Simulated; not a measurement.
**Sr4As2O: a jump into a vacancy on the As sites**

The task, for Sr4As2O: relax the cell and estimate the barrier for vacancy migration on the As sites.

Computed with an electronic-structure code (DFT PBE, scalar-relativistic, plane waves, PAW, unless a step's input says otherwise).

## 1. The starting structure

Symmetry: I4/mmm, No. 139, tetragonal system. Conventional cell: a = 4.858 Å, b = 4.858 Å, c = 16.349 Å, α = 90.00°, β = 90.00°, γ = 90.00°. Around Sr (site symmetry 4mm) lie 1 O at 2.83 Å and 5 As at 3.12 to 3.49 Å. Around Sr (site symmetry mmm) lie 2 O at 2.43 Å and 4 As at 3.29 Å. Around As (site symmetry 4mm) lie 9 Sr at 3.12 to 3.49 Å. Around O (site symmetry 4/mmm) lie 6 Sr at 2.43 to 2.83 Å.

Structure file:

```cif
data_structure
_symmetry_space_group_name_H-M 'I4/mmm'
_symmetry_Int_Tables_number 139
_cell_length_a 4.8577
_cell_length_b 4.8577
_cell_length_c 16.3489
_cell_angle_alpha 90.000
_cell_angle_beta 90.000
_cell_angle_gamma 90.000
_cell_volume 385.80
loop_
_atom_site_label
_atom_site_type_symbol
_atom_site_symmetry_multiplicity
_atom_site_Wyckoff_symbol
_atom_site_fract_x
_atom_site_fract_y
_atom_site_fract_z
_atom_site_occupancy
Sr1 Sr 4 e 0.50000 0.50000 0.17331 1
Sr2 Sr 4 c 0.00000 0.50000 0.00000 1
As1 As 4 e 0.50000 0.50000 0.36417 1
O1 O 2 b 0.50000 0.50000 0.00000 1
```

The structure comes from the Materials Project (structure only).

## 2. Probe: one point at the start

Input file input.yaml:

```yaml
crystal:
  lattice:
    - [-2.4288744019, 2.4288744019, 8.1744370812]
    - [2.4288744019, -2.4288744019, 8.1744370812]
    - [2.4288744019, 2.4288744019, -8.1744370812]
  atoms:
    - { symbol: Sr, position: [0.67330947, 0.67330947, 0.0] }
    - { symbol: Sr, position: [0.32669053, 0.32669053, 0.0] }
    - { symbol: Sr, position: [0.5, 0.0, 0.5] }
    - { symbol: Sr, position: [0.0, 0.5, 0.5] }
    - { symbol: As, position: [0.86417392, 0.86417392, 0.0] }
    - { symbol: As, position: [0.13582608, 0.13582608, 0.0] }
    - { symbol: O, position: [0.5, 0.5, 0.0] }
basis:
  ecutwfc: 420
kpoints:
  mp_grid: { grid: [6, 6, 6] }
hamiltonian:
  xc: pbe
scf:
  occupations: { method: gaussian, width: 0.1 }
output:
  forces: true
  stress: true
  eigenvalues: true
```

Launch:

```console
$ dft run input.yaml --threads 4 --pin off --max-ram 9216MiB --backend cpu --events-out ev --progress --plain --runs-dir out
```

Standard output, cut to the lines that bear on the results:

```text
[...]
SCF converged after 8 iterations
Free energy (F): -24465.399917 eV
[...]
E sigma→0 (E₀):  -24465.399917 eV
Fermi energy:    8.353734 eV
[...]
--- Forces (eV/Å), atoms counted from 1 ---
  atom   1  Sr     0.00000000     0.00000000     0.04338988
  atom   2  Sr     0.00000000     0.00000000    -0.04338988
  atom   3  Sr     0.00000000     0.00000000    -0.00000000
  atom   4  Sr    -0.00000000     0.00000000    -0.00000000
  atom   5  As     0.00000000     0.00000000    -0.03760445
  atom   6  As     0.00000000     0.00000000     0.03760445
  atom   7  O      0.00000000     0.00000000     0.00000000
[...]
--- Stress (GPa, compression-positive) ---
        0.518801       0.000000       0.000000
        0.000000       0.518801      -0.000000
        0.000000       0.000000       0.642008
  P = ⅓ Tr σ = 0.5599 GPa (5.599 kbar)
--- Band table (eV; the first three rows and the last of 30) ---
[...]
```

Wall time 4.3 s (4 threads of Arm Neoverse V1, shared host); peak memory 0.63 GiB.

The probe gives pressure 0.6 GPa, largest force 0.04 eV/Å, gap on this mesh 1.18 eV. By this gap the next run takes a mesh of 8×8×8 and a smearing of 0.02 eV.

## 3. Relaxing cell and atoms

input.yaml, as its differences from that of step 2:

```diff
@@ -16,3 +16,3 @@
 kpoints:
-  mp_grid: { grid: [6, 6, 6] }
+  mp_grid: { grid: [8, 8, 8] }
 hamiltonian:
@@ -20,3 +20,3 @@
 scf:
-  occupations: { method: gaussian, width: 0.1 }
+  occupations: { method: gaussian, width: 0.02 }
 output:
@@ -25 +25,10 @@
   eigenvalues: true
+  write_density: true
+  write_potential: true
+  elf: true
+  volumetric_format: npy
+relax:
+  adjacent_minimum: "off"
+  f_tol: 0.005
+  max_steps: 80
+  cell: { stress_tol: 0.05 }
```

Launch:

```console
$ dft run input.yaml --threads 4 --pin off --max-ram 9216MiB --backend cpu --events-out ev --progress --plain --runs-dir out
```

Standard output:

```text
Warning: RAYON_NUM_THREADS=4 ignored (pool sized by the plan → 4); use --threads N
basis.fft_grid_basis auto: the FFT boxes are laid along the combinations [[1, -1, 0], [0, 1, 0], [1, 0, 1]] of the cell's own vectors, 6.870, 8.867 and 4.858 Å long. The dense box has 48×60×36 points. Along the cell's own vectors, as sized, it would have 60×60×60, 2.08 times as many. Of the 16 symmetry operations that the crystal satisfies within crystal.symmetry.tolerance (time reversal apart; of a slab, those that keep its plane) the dense box along the cell's own vectors carries 16, and the one as laid loses 14 of those. basis.fft_grid_basis: typed keeps the cell's own vectors: state it where this run's energies or levels are differenced outside the engine with another run's, or held beside a run that keeps those vectors. Those combinations have planes normal to reciprocal vector 3, as the cell's own vectors have. Each planar average written beside output.write_density, output.write_potential has a row for each plane of the box: 36. The volumetric files lie along those combinations, not along the cell's own vectors: a cube or XSF file states them, and fields.json those of NumPy files.
Engine: dft, aarch64-unknown-linux-gnu
Pseudopotentials: kind: paw
Pseudopotential: Sr, paw, valence charge 10, recommended cutoff 420 eV (normal), Sr.paw
Pseudopotential: As, paw, valence charge 15, recommended cutoff 420 eV (normal), As.paw
Pseudopotential: O, paw, valence charge 6, recommended cutoff 420 eV (normal), O.paw
Functional definition: PBE
  parameter kappa = 0.804
  parameter beta = 0.06672455060314922
  exchange = pbe_x(kappa = kappa, mu = beta*pi^2/3)
  correlation = pbe_c(beta = beta)
Crystal: 7 atoms, lattice volume = 192.898 Å³
Basis set: ecut = 420 eV, 3783 PW (Γ), FFT grids on a1−a2, a2, a1+a3, exchange–correlation on 96×120×72 points (8 copies of the dense FFT grid, shifted against one another)
Bands: 46, of which v1, the nominal top of the filled ones, is band 38 counted from 1 (37 counted from 0)
Symmetry: 16 space group operations
Space group: I4/mmm (ITA 139), of the structure as read, at distance tolerance 5.8e-5 Å
k-points: 59 of 512
Non-local potential: Sr, projectors of the file, l = 0: 3, l = 1: 2, l = 2: 2
Non-local potential: As, projectors of the file, l = 0: 2, l = 1: 2, l = 2: 3, l = 3: 1
Non-local potential: O, projectors of the file, l = 0: 2, l = 1: 2, l = 2: 1
PAW form: soft (Blöchl's): semilocal exchange-correlation on the pseudo side does not see the compensation charge
PAW one-centre angular grid: Sr, 110 points (default); XC on 64 Gauss nodes
PAW one-centre angular grid: As, 590 points (default); XC on 64 Gauss nodes
PAW one-centre angular grid: O, 110 points (default); XC on 64 Gauss nodes
Initial density: superposition of atomic densities (neutral atoms: chi_scale 0, normalization atom), corrected by the library's trained network
Initial wavefunctions: pseudopotential atomic-orbital guess
Functional: x = pbe(κ = 0.804, μ = 0.2195149727645171), c = pbe(β = 0.06672455060314922)
SCF iter   1: F=—  HF=-24465.400087 eV  |F-HF|=—  |Δ(HF+E_count)|=         —  Δρ=1.65e-3  dr2=8.75e-3  ethr=1.77e-3  ⟨swp⟩=12.8  Hψ=14515  notcnv=0  defer=2
preconditioner: auto → Resta (q_TF=auto, 2.336 Å⁻¹)  ε∞=2.8  [insulator: Δε(μ)=1.186 eV  Ē_g=13.565 eV  σ=0.020 eV  W_gap=1.00  n_scr=42 (ndim 8)  ℏωp=18.4 eV  f_vac=0.004  D(μ)=0.00/eV (n_scr^D=0)  ε∞_Penn≈2.8]
SCF iter   2: F=—  HF=-24465.401959 eV  |F-HF|=—  |Δ(HF+E_count)|=   1.87e-3  Δρ=1.07e-3  dr2=1.51e-3  ethr=1.15e-5  ⟨swp⟩=3.0  Hψ=5724  notcnv=0  defer=136
SCF iter   3: F=—  HF=-24465.401890 eV  |F-HF|=—  |Δ(HF+E_count)|=   6.86e-5  Δρ=3.61e-4  dr2=4.68e-4  ethr=1.99e-6  ⟨swp⟩=2.0  Hψ=3845  notcnv=0  defer=136
SCF iter   4: F=—  HF=-24465.401944 eV  |F-HF|=—  |Δ(HF+E_count)|=   5.34e-5  Δρ=2.18e-4  dr2=9.98e-5  ethr=6.15e-7  ⟨swp⟩=2.0  Hψ=3291  notcnv=0  defer=136
SCF iter   5: F=—  HF=-24465.402055 eV  |F-HF|=—  |Δ(HF+E_count)|=   1.11e-4  Δρ=6.84e-5  dr2=1.19e-5  ethr=1.31e-7  ⟨swp⟩=2.0  Hψ=3991  notcnv=0  defer=136
SCF iter   6: F=—  HF=-24465.402054 eV  |F-HF|=—  |Δ(HF+E_count)|=   9.12e-7  Δρ=1.52e-5  dr2=6.77e-7  ethr=1.57e-8  ⟨swp⟩=2.0  Hψ=4580  notcnv=0  defer=136
SCF iter   7: F=—  HF=-24465.402054 eV  |F-HF|=—  |Δ(HF+E_count)|=   7.65e-8  Δρ=6.54e-6  dr2=1.44e-7  ethr=8.91e-10  ⟨swp⟩=2.0  Hψ=4581  notcnv=0  defer=136
SCF iter   8: F=-24465.402054 eV  HF=-24465.402054 eV  |F-HF|=3.35e-9  |Δ(HF+E_count)|=   8.08e-9  Δρ=2.01e-6  dr2=1.31e-8  ethr=1.32e-10  ⟨swp⟩=15.7  Hψ=20202  notcnv=0
SCF 1 converged in 8 iterations: F = -24465.402054 eV  dr2 = 1.31e-8
relax step   1: F+E_penalty+E_count = -24465.40205394 eV  Δ(F+E_penalty+E_count) = +0.000e0 eV  max|allowed force component| = 4.299e-2 eV/Å  Δτ_max = 0.0000 Å  P = +0.558 GPa  Ω = 192.898 Å³  (8 SCF iters, dr2 threshold 1.00e-7 eV, accepted)
Crystal: 7 atoms, lattice volume = 196.106 Å³
Basis set: ecut = 420 eV, 3799 PW (Γ), FFT grids on a1−a2, a2, a1+a3, exchange–correlation on 96×120×72 points (8 copies of the dense FFT grid, shifted against one another)
Initial density: handed on by an earlier stage of this run
Initial wavefunctions: those handed on with the density
iter 1 solved again at ethr=4.27e-6 eV; its pass at ethr=3.10e-3 eV (dr2=3.24e-3 eV) is discarded
SCF iter   1: F=—  HF=-24465.404978 eV  |F-HF|=—  |Δ(HF+E_count)|=         —  Δρ=7.71e-4  dr2=4.04e-3  ethr=4.27e-6  ⟨swp⟩=3.1  Hψ=14409  notcnv=0
preconditioner: auto → Resta (q_TF=auto, 2.330 Å⁻¹)  ε∞=2.8  [insulator: Δε(μ)=1.223 eV  Ē_g=13.461 eV  σ=0.020 eV  W_gap=1.00  n_scr=42 (ndim 8)  ℏωp=18.1 eV  f_vac=0.004  D(μ)=0.00/eV (n_scr^D=0)  ε∞_Penn≈2.8]
SCF iter   2: F=—  HF=-24465.404223 eV  |F-HF|=—  |Δ(HF+E_count)|=   7.55e-4  Δρ=3.28e-4  dr2=1.96e-4  ethr=4.27e-6  ⟨swp⟩=2.1  Hψ=3144  notcnv=0
SCF iter   3: F=—  HF=-24465.404361 eV  |F-HF|=—  |Δ(HF+E_count)|=   1.38e-4  Δρ=1.72e-4  dr2=4.80e-5  ethr=2.57e-7  ⟨swp⟩=2.2  Hψ=4414  notcnv=0
SCF iter   4: F=—  HF=-24465.404377 eV  |F-HF|=—  |Δ(HF+E_count)|=   1.53e-5  Δρ=1.08e-4  dr2=2.21e-5  ethr=6.31e-8  ⟨swp⟩=2.0  Hψ=4717  notcnv=0
SCF iter   5: F=—  HF=-24465.404374 eV  |F-HF|=—  |Δ(HF+E_count)|=   2.45e-6  Δρ=3.41e-5  dr2=2.38e-6  ethr=2.91e-8  ⟨swp⟩=2.2  Hψ=4075  notcnv=0
SCF iter   6: F=-24465.404375 eV  HF=-24465.404375 eV  |F-HF|=9.86e-8  |Δ(HF+E_count)|=   2.07e-7  Δρ=1.08e-5  dr2=1.90e-7  ethr=9.21e-10  ⟨swp⟩=13.2  Hψ=22010  notcnv=0
SCF 2 converged in 6 iterations: F = -24465.404375 eV  dr2 = 1.90e-7
relax step   2: F+E_penalty+E_count = -24465.40437464 eV  Δ(F+E_penalty+E_count) = -2.321e-3 eV  max|allowed force component| = 2.185e-2 eV/Å  Δτ_max = 0.0133 Å  P = -0.240 GPa  Ω = 196.106 Å³  energy of the carried Pulay correction = -1.353e-3 eV  (6 SCF iters, dr2 threshold 7.00e-7 eV, accepted)
Crystal: 7 atoms, lattice volume = 195.141 Å³
iter 1 solved again at ethr=4.35e-7 eV; its pass at ethr=3.10e-3 eV (dr2=3.30e-4 eV) is discarded
SCF iter   1: F=—  HF=-24465.405591 eV  |F-HF|=—  |Δ(HF+E_count)|=         —  Δρ=2.57e-4  dr2=4.28e-4  ethr=4.35e-7  ⟨swp⟩=3.4  Hψ=13995  notcnv=0
preconditioner: auto → Resta (q_TF=auto, 2.332 Å⁻¹)  ε∞=2.8  [insulator: Δε(μ)=1.211 eV  Ē_g=13.469 eV  σ=0.020 eV  W_gap=1.00  n_scr=42 (ndim 8)  ℏωp=18.2 eV  f_vac=0.003  D(μ)=0.00/eV (n_scr^D=0)  ε∞_Penn≈2.8]
SCF iter   2: F=—  HF=-24465.405511 eV  |F-HF|=—  |Δ(HF+E_count)|=   7.98e-5  Δρ=9.96e-5  dr2=1.84e-5  ethr=4.35e-7  ⟨swp⟩=2.0  Hψ=3513  notcnv=0
SCF iter   3: F=—  HF=-24465.405625 eV  |F-HF|=—  |Δ(HF+E_count)|=   1.14e-4  Δρ=5.95e-5  dr2=5.27e-6  ethr=2.42e-8  ⟨swp⟩=2.3  Hψ=4167  notcnv=0
SCF iter   4: F=—  HF=-24465.405626 eV  |F-HF|=—  |Δ(HF+E_count)|=   5.78e-7  Δρ=3.35e-5  dr2=2.21e-6  ethr=6.94e-9  ⟨swp⟩=2.0  Hψ=4081  notcnv=0
SCF iter   5: F=-24465.405626 eV  HF=-24465.405626 eV  |F-HF|=1.89e-8  |Δ(HF+E_count)|=   4.89e-8  Δρ=7.72e-6  dr2=1.42e-7  ethr=2.24e-10  ⟨swp⟩=10.7  Hψ=22700  notcnv=0
SCF 3 converged in 5 iterations: F = -24465.405626 eV  dr2 = 1.42e-7
relax step   3: F+E_penalty+E_count = -24465.40562555 eV  Δ(F+E_penalty+E_count) = -1.251e-3 eV  max|allowed force component| = 4.513e-3 eV/Å  Δτ_max = 0.0048 Å  P = -0.008 GPa  Ω = 195.141 Å³  energy of the carried Pulay correction = -9.482e-4 eV  (5 SCF iters, dr2 threshold 1.71e-7 eV, accepted)
Initial wavefunctions: pseudopotential atomic-orbital guess (no wavefunctions were taken with the density)
iter 1 solved again at ethr=4.30e-7 eV; its pass at ethr=3.10e-3 eV (dr2=3.27e-4 eV) is discarded
SCF iter   1: F=—  HF=-24465.406478 eV  |F-HF|=—  |Δ(HF+E_count)|=         —  Δρ=4.55e-5  dr2=6.43e-7  ethr=4.30e-7  ⟨swp⟩=3.7  Hψ=22213  notcnv=0
preconditioner: auto → Resta (q_TF=auto, 2.332 Å⁻¹)  ε∞=2.8  [insulator: Δε(μ)=1.212 eV  Ē_g=13.469 eV  σ=0.020 eV  W_gap=1.00  n_scr=42 (ndim 8)  ℏωp=18.2 eV  f_vac=0.003  D(μ)=0.00/eV (n_scr^D=0)  ε∞_Penn≈2.8]
SCF iter   2: F=—  HF=-24465.406622 eV  |F-HF|=—  |Δ(HF+E_count)|=   1.45e-4  Δρ=2.25e-5  dr2=2.63e-7  ethr=8.46e-10  ⟨swp⟩=2.9  Hψ=5362  notcnv=0
SCF iter   3: F=—  HF=-24465.406628 eV  |F-HF|=—  |Δ(HF+E_count)|=   5.11e-6  Δρ=1.21e-5  dr2=4.67e-8  ethr=3.47e-10  ⟨swp⟩=2.1  Hψ=3923  notcnv=0
SCF iter   4: F=—  HF=-24465.406630 eV  |F-HF|=—  |Δ(HF+E_count)|=   1.98e-6  Δρ=1.06e-6  dr2=2.61e-9  ethr=6.14e-11  ⟨swp⟩=2.0  Hψ=4079  notcnv=0
SCF iter   5: F=—  HF=-24465.406630 eV  |F-HF|=—  |Δ(HF+E_count)|=  6.91e-10  Δρ=4.55e-7  dr2=4.82e-10  ethr=3.44e-12  ⟨swp⟩=2.0  Hψ=3245  notcnv=0
SCF iter   6: F=-24465.406630 eV  HF=-24465.406630 eV  |F-HF|=6.55e-11  |Δ(HF+E_count)|=   1.78e-9  Δρ=1.29e-7  dr2=6.37e-11  ethr=1.00e-12  ⟨swp⟩=6.3  Hψ=14901  notcnv=0
SCF 4 converged in 6 iterations: F = -24465.406630 eV  dr2 = 6.37e-11
relax step   4: F+E_penalty+E_count = -24465.40662957 eV  Δ(F+E_penalty+E_count) = -1.004e-3 eV  max|allowed force component| = 4.467e-3 eV/Å  Δτ_max = 0.0000 Å  P = +0.001 GPa  Ω = 195.141 Å³  stress off target by 1.51e-2 GPa  SCF on the basis re-selected at this cell (its energy is not comparable with the rows above)  (6 SCF iters)
basis re-selected at this cell: Δ(F+E_penalty+E_count) = -1.004e-3 eV, ΔP = +0.009 GPa vs the last step (what re-selecting the basis moved, of the pressure what is left beyond the Pulay correction that the steps carried, after the strain that the cell walked since its last selection, with what the two solves' SCF thresholds leave and, on support functions, any second-order correction that the steps lacked; it is no measure of the basis error at this ecutwfc). This SCF's stress stands 1.51e-2 GPa from its target on what of the cell is left free (relax.cell.stress_tol is 5.00e-2 GPa) and its largest allowed force component is 4.47e-3 eV/Å (relax.f_tol is 5.00e-3 eV/Å): within both
SCF converged after 6 iterations
Free energy (F): -24465.406630 eV
Harris-Foulkes:  -24465.406630 eV  (|F-HF|=6.55e-11)
Internal energy: -24465.406630 eV  (E = F + TS)
E sigma→0 (E₀):  -24465.406630 eV
Fermi energy:    8.231244 eV
--- Per-component energies (eV) ---
  E_band       = -872.670878
  E_kinetic    = 1364.386394
  E_local      = -7127.843202  (includes V_loc(G=0)·N_el)
  E_nonlocal   = -484.753285
  E_hartree    = 3007.881646
  E_xc         = -928.259637
  E_vxc        = -904.579963  (∫ρ·V_xc dr)
  E_paw        = -14607.739839  (= ΣΔE_a)
  E_vpaw       = 264.353580  (= ΣTr[D̂ρ^β])
  E_aug_tail   = 0.002426  (compensation charges beyond the density's cutoff)
  E_ewald      = -5689.081133
  E_smearing   = -0.000000  (= −TS)
  E_closure    = 0.000000  (closes the sum)
  Σ components = -24465.406630   (vs F -24465.406630, Δ=0.00e0)
--- Forces (eV/Å), atoms counted from 1 ---
  atom   1  Sr     0.00000000    -0.00000000     0.00129694
  atom   2  Sr    -0.00000000     0.00000000    -0.00129694
  atom   3  Sr     0.00000000     0.00000000    -0.00000000
  atom   4  Sr     0.00000000    -0.00000000    -0.00000000
  atom   5  As    -0.00000000    -0.00000000     0.00446735
  atom   6  As     0.00000000     0.00000000    -0.00446735
  atom   7  O      0.00000000    -0.00000000     0.00000000
  max |Σ_I F_I| component: 8.67e-19 eV/Å
--- Stress (GPa, compression-positive) ---
       -0.006014      -0.000000       0.000000
       -0.000000      -0.006014       0.000000
        0.000000      -0.000000       0.015122
  P = ⅓ Tr σ = 0.0010 GPa (0.010 kbar)
--- Band table (eV; the first three rows and the last of 59) ---
  k-point 0: bands = ["-27.5276", "-27.5169", "-26.7706", "-26.6183", "-26.0100", "-26.0100", "-26.0086", "-26.0082", "-25.9938", "-25.9938", "-25.9937", "-25.9937", "-25.9895", "-25.9890", "-9.9115", "-9.5887", "-9.5553", "-9.5553", "-9.5252", "-9.5252", "-9.1841", "-9.1841", "-9.1223", "-8.8914", "-8.7273", "-8.5076", "-8.5076", "-1.4571", "-1.0279", "4.7457", "5.4270", "5.6767", "5.6767", "7.0033", "7.0033", "7.6218", "7.6249", "7.6249", "9.1224", "9.2825", "9.7526", "9.7689", "10.1598", "10.1598", "10.2000", "11.0400"]
  k-point 1: bands = ["-27.5265", "-27.5174", "-26.7591", "-26.6291", "-26.0100", "-26.0100", "-26.0086", "-26.0082", "-25.9938", "-25.9937", "-25.9937", "-25.9937", "-25.9895", "-25.9890", "-10.2061", "-9.6090", "-9.5641", "-9.5247", "-9.5205", "-9.5184", "-9.4029", "-9.0812", "-8.9655", "-8.8804", "-8.7386", "-8.4902", "-8.2048", "-1.3704", "-1.0207", "4.6570", "5.3522", "5.4166", "5.6603", "6.7661", "6.8816", "6.9040", "7.2782", "7.5249", "9.4417", "9.7926", "10.1902", "10.2724", "10.3519", "10.3550", "10.4826", "11.5048"]
  k-point 2: bands = ["-27.5240", "-27.5186", "-26.7311", "-26.6549", "-26.0100", "-26.0100", "-26.0086", "-26.0084", "-25.9938", "-25.9937", "-25.9935", "-25.9934", "-25.9894", "-25.9891", "-10.7079", "-9.6114", "-9.5858", "-9.5509", "-9.5129", "-9.4997", "-9.4447", "-9.1019", "-8.8502", "-8.8117", "-8.7653", "-8.4458", "-7.5952", "-1.1868", "-1.0347", "4.4731", "4.7725", "4.8050", "5.9807", "6.2950", "6.5638", "6.7346", "6.7592", "7.1928", "9.7268", "10.3618", "10.4508", "10.7621", "10.9765", "11.3291", "11.4422", "11.8388"]
  k-point 58: bands = ["-27.5266", "-27.5180", "-26.7706", "-26.6183", "-26.0100", "-26.0100", "-26.0086", "-26.0082", "-25.9938", "-25.9938", "-25.9937", "-25.9937", "-25.9894", "-25.9891", "-9.8860", "-9.6252", "-9.5781", "-9.5781", "-9.4987", "-9.4987", "-9.1876", "-9.1876", "-9.0937", "-8.9120", "-8.7273", "-8.5078", "-8.5078", "-1.3096", "-1.1808", "4.8176", "5.6820", "5.6820", "5.8164", "6.6319", "6.9571", "6.9571", "7.5771", "7.5771", "8.8374", "9.3315", "9.8283", "10.1523", "10.6574", "11.1197", "11.1197", "11.3066"]
--- Relaxed structure (3 steps of the walk, 3 accepted, 1 SCFs on fresh bases) ---
  F+E_penalty+E_count = -24465.40662957 eV   max|allowed force component| = 4.467e-3 eV/Å   (the final SCF, on the basis selected at the relaxed cell)
  cell:  # Å, volume = 195.1409 Å³
    - [-2.4360245957313063, 2.4360245957313063, 8.221007828123149]
    - [2.4360245957313063, -2.4360245957313063, 8.221007828123149]
    - [2.4360245957313063, 2.4360245957313063, -8.221007828123149]
  atoms:
    - { symbol: Sr, position: [0.6738299800252295, 0.6738299800252295, 1.1238976143380535e-36] }
    - { symbol: Sr, position: [0.3261700199747706, 0.3261700199747706, -1.3124294322702921e-36] }
    - { symbol: Sr, position: [0.49999999999999994, 5.11585400164011e-20, 0.49999999999999994] }
    - { symbol: Sr, position: [5.1158540016401085e-20, 0.49999999999999994, 0.49999999999999994] }
    - { symbol: As, position: [0.8638665818777767, 0.8638665818777767, -2.3597549297557843e-36] }
    - { symbol: As, position: [0.1361334181222235, 0.1361334181222235, 2.1712231118235453e-36] }
    - { symbol: O, position: [0.5, 0.5, -2.185002091775688e-36] }
```

It took 38 s on 4 threads of Arm Neoverse V1, shared host; peak memory 0.81 GiB.

Step by step:

| step | energy from step 1 (eV/cell) | largest force component (eV/Å) | pressure (GPa) | volume (Å³) |
| --- | --- | --- | --- | --- |
| 1 | 0.0000 | 0.0430 | 0.56 | 192.90 |
| 2 | -0.0023 | 0.0219 | -0.24 | 196.11 |
| 3 | -0.0036 | 0.0045 | -0.01 | 195.14 |
| 4 | -0.0046 | 0.0045 | 0.00 | 195.14 |

Step 1 is the start. Step 4 repeats the geometry before it on a plane-wave basis chosen anew for that cell, so its energy need not be comparable with the rows above.

Lengths and angles in the start's conventional setting:

|  | before | after | change |
| --- | --- | --- | --- |
| a (Å) | 4.858 | 4.872 | +0.3 % |
| b (Å) | 4.858 | 4.872 | +0.3 % |
| c (Å) | 16.349 | 16.442 | +0.6 % |
| volume (Å³/atom) | 27.56 | 27.88 | +1.2 % |
| shortest distance (Å) | 2.429 | 2.436 | +0.3 % |
| space group (0.01 Å) | I4/mmm | I4/mmm | same |

The run keeps the 16 symmetry operations of the start, so it could not have lowered the symmetry.

The maps below are laid out on this run's own conventional cell (a, b, c = 4.872, 4.872, 16.442 Å).

Density in a lattice plane of the grid's cell (edges 4.87 and 16.44 Å, at 0.000 of the third edge), which holds Sr and As and O.

Ten even steps from ' ' (0.02 e/Å³) to '@' (22.74 e/Å³):
```
                
..              
@@              
                
                
..              
..              
                
                
--    ..  ..    
                
                
..              
..              
                
                
@@              
..              
                
      ..  ..    
```
Columns run along the first of these edges and rows up along the second, over one cell in 8 and 20 even steps from the bottom left corner. Atoms in the plane (fractional): Sr at (0.00, 0.67), Sr at (0.00, 0.33), Sr at (0.50, 0.50), Sr at (0.50, 0.00), As at (0.00, 0.86), As at (0.00, 0.14), O at (0.00, 0.50).

ELF in the same plane.

Values, 12 rows by 6 columns:
```
0.67 0.73 0.14 0.09 0.14 0.73
0.38 0.68 0.60 0.13 0.60 0.68
0.15 0.06 0.07 0.05 0.07 0.07
0.00 0.86 0.03 0.13 0.03 0.86
0.07 0.05 0.03 0.09 0.03 0.06
0.23 0.72 0.84 0.00 0.84 0.72
0.07 0.06 0.03 0.09 0.03 0.05
0.00 0.86 0.03 0.13 0.03 0.86
0.15 0.07 0.07 0.05 0.07 0.06
0.38 0.68 0.60 0.13 0.60 0.68
0.67 0.73 0.14 0.09 0.14 0.73
0.19 0.05 0.85 0.00 0.85 0.05
```
Columns run along the first of these edges and rows up along the second, over one cell in 6 and 12 even steps from the bottom left corner. Atoms in the plane (fractional): Sr at (0.00, 0.67), Sr at (0.00, 0.33), Sr at (0.50, 0.50), Sr at (0.50, 0.00), As at (0.00, 0.86), As at (0.00, 0.14), O at (0.00, 0.50).

Both are smooth fields of the valence electrons: close to the nuclei they are not physical.

The highest ELF values outside the cores: 0.84 in the shell around O, 0.6 Å from O; 0.77 beside As, off the lines to its neighbours, 1.3 Å from As.

[end of part 1 of 2]
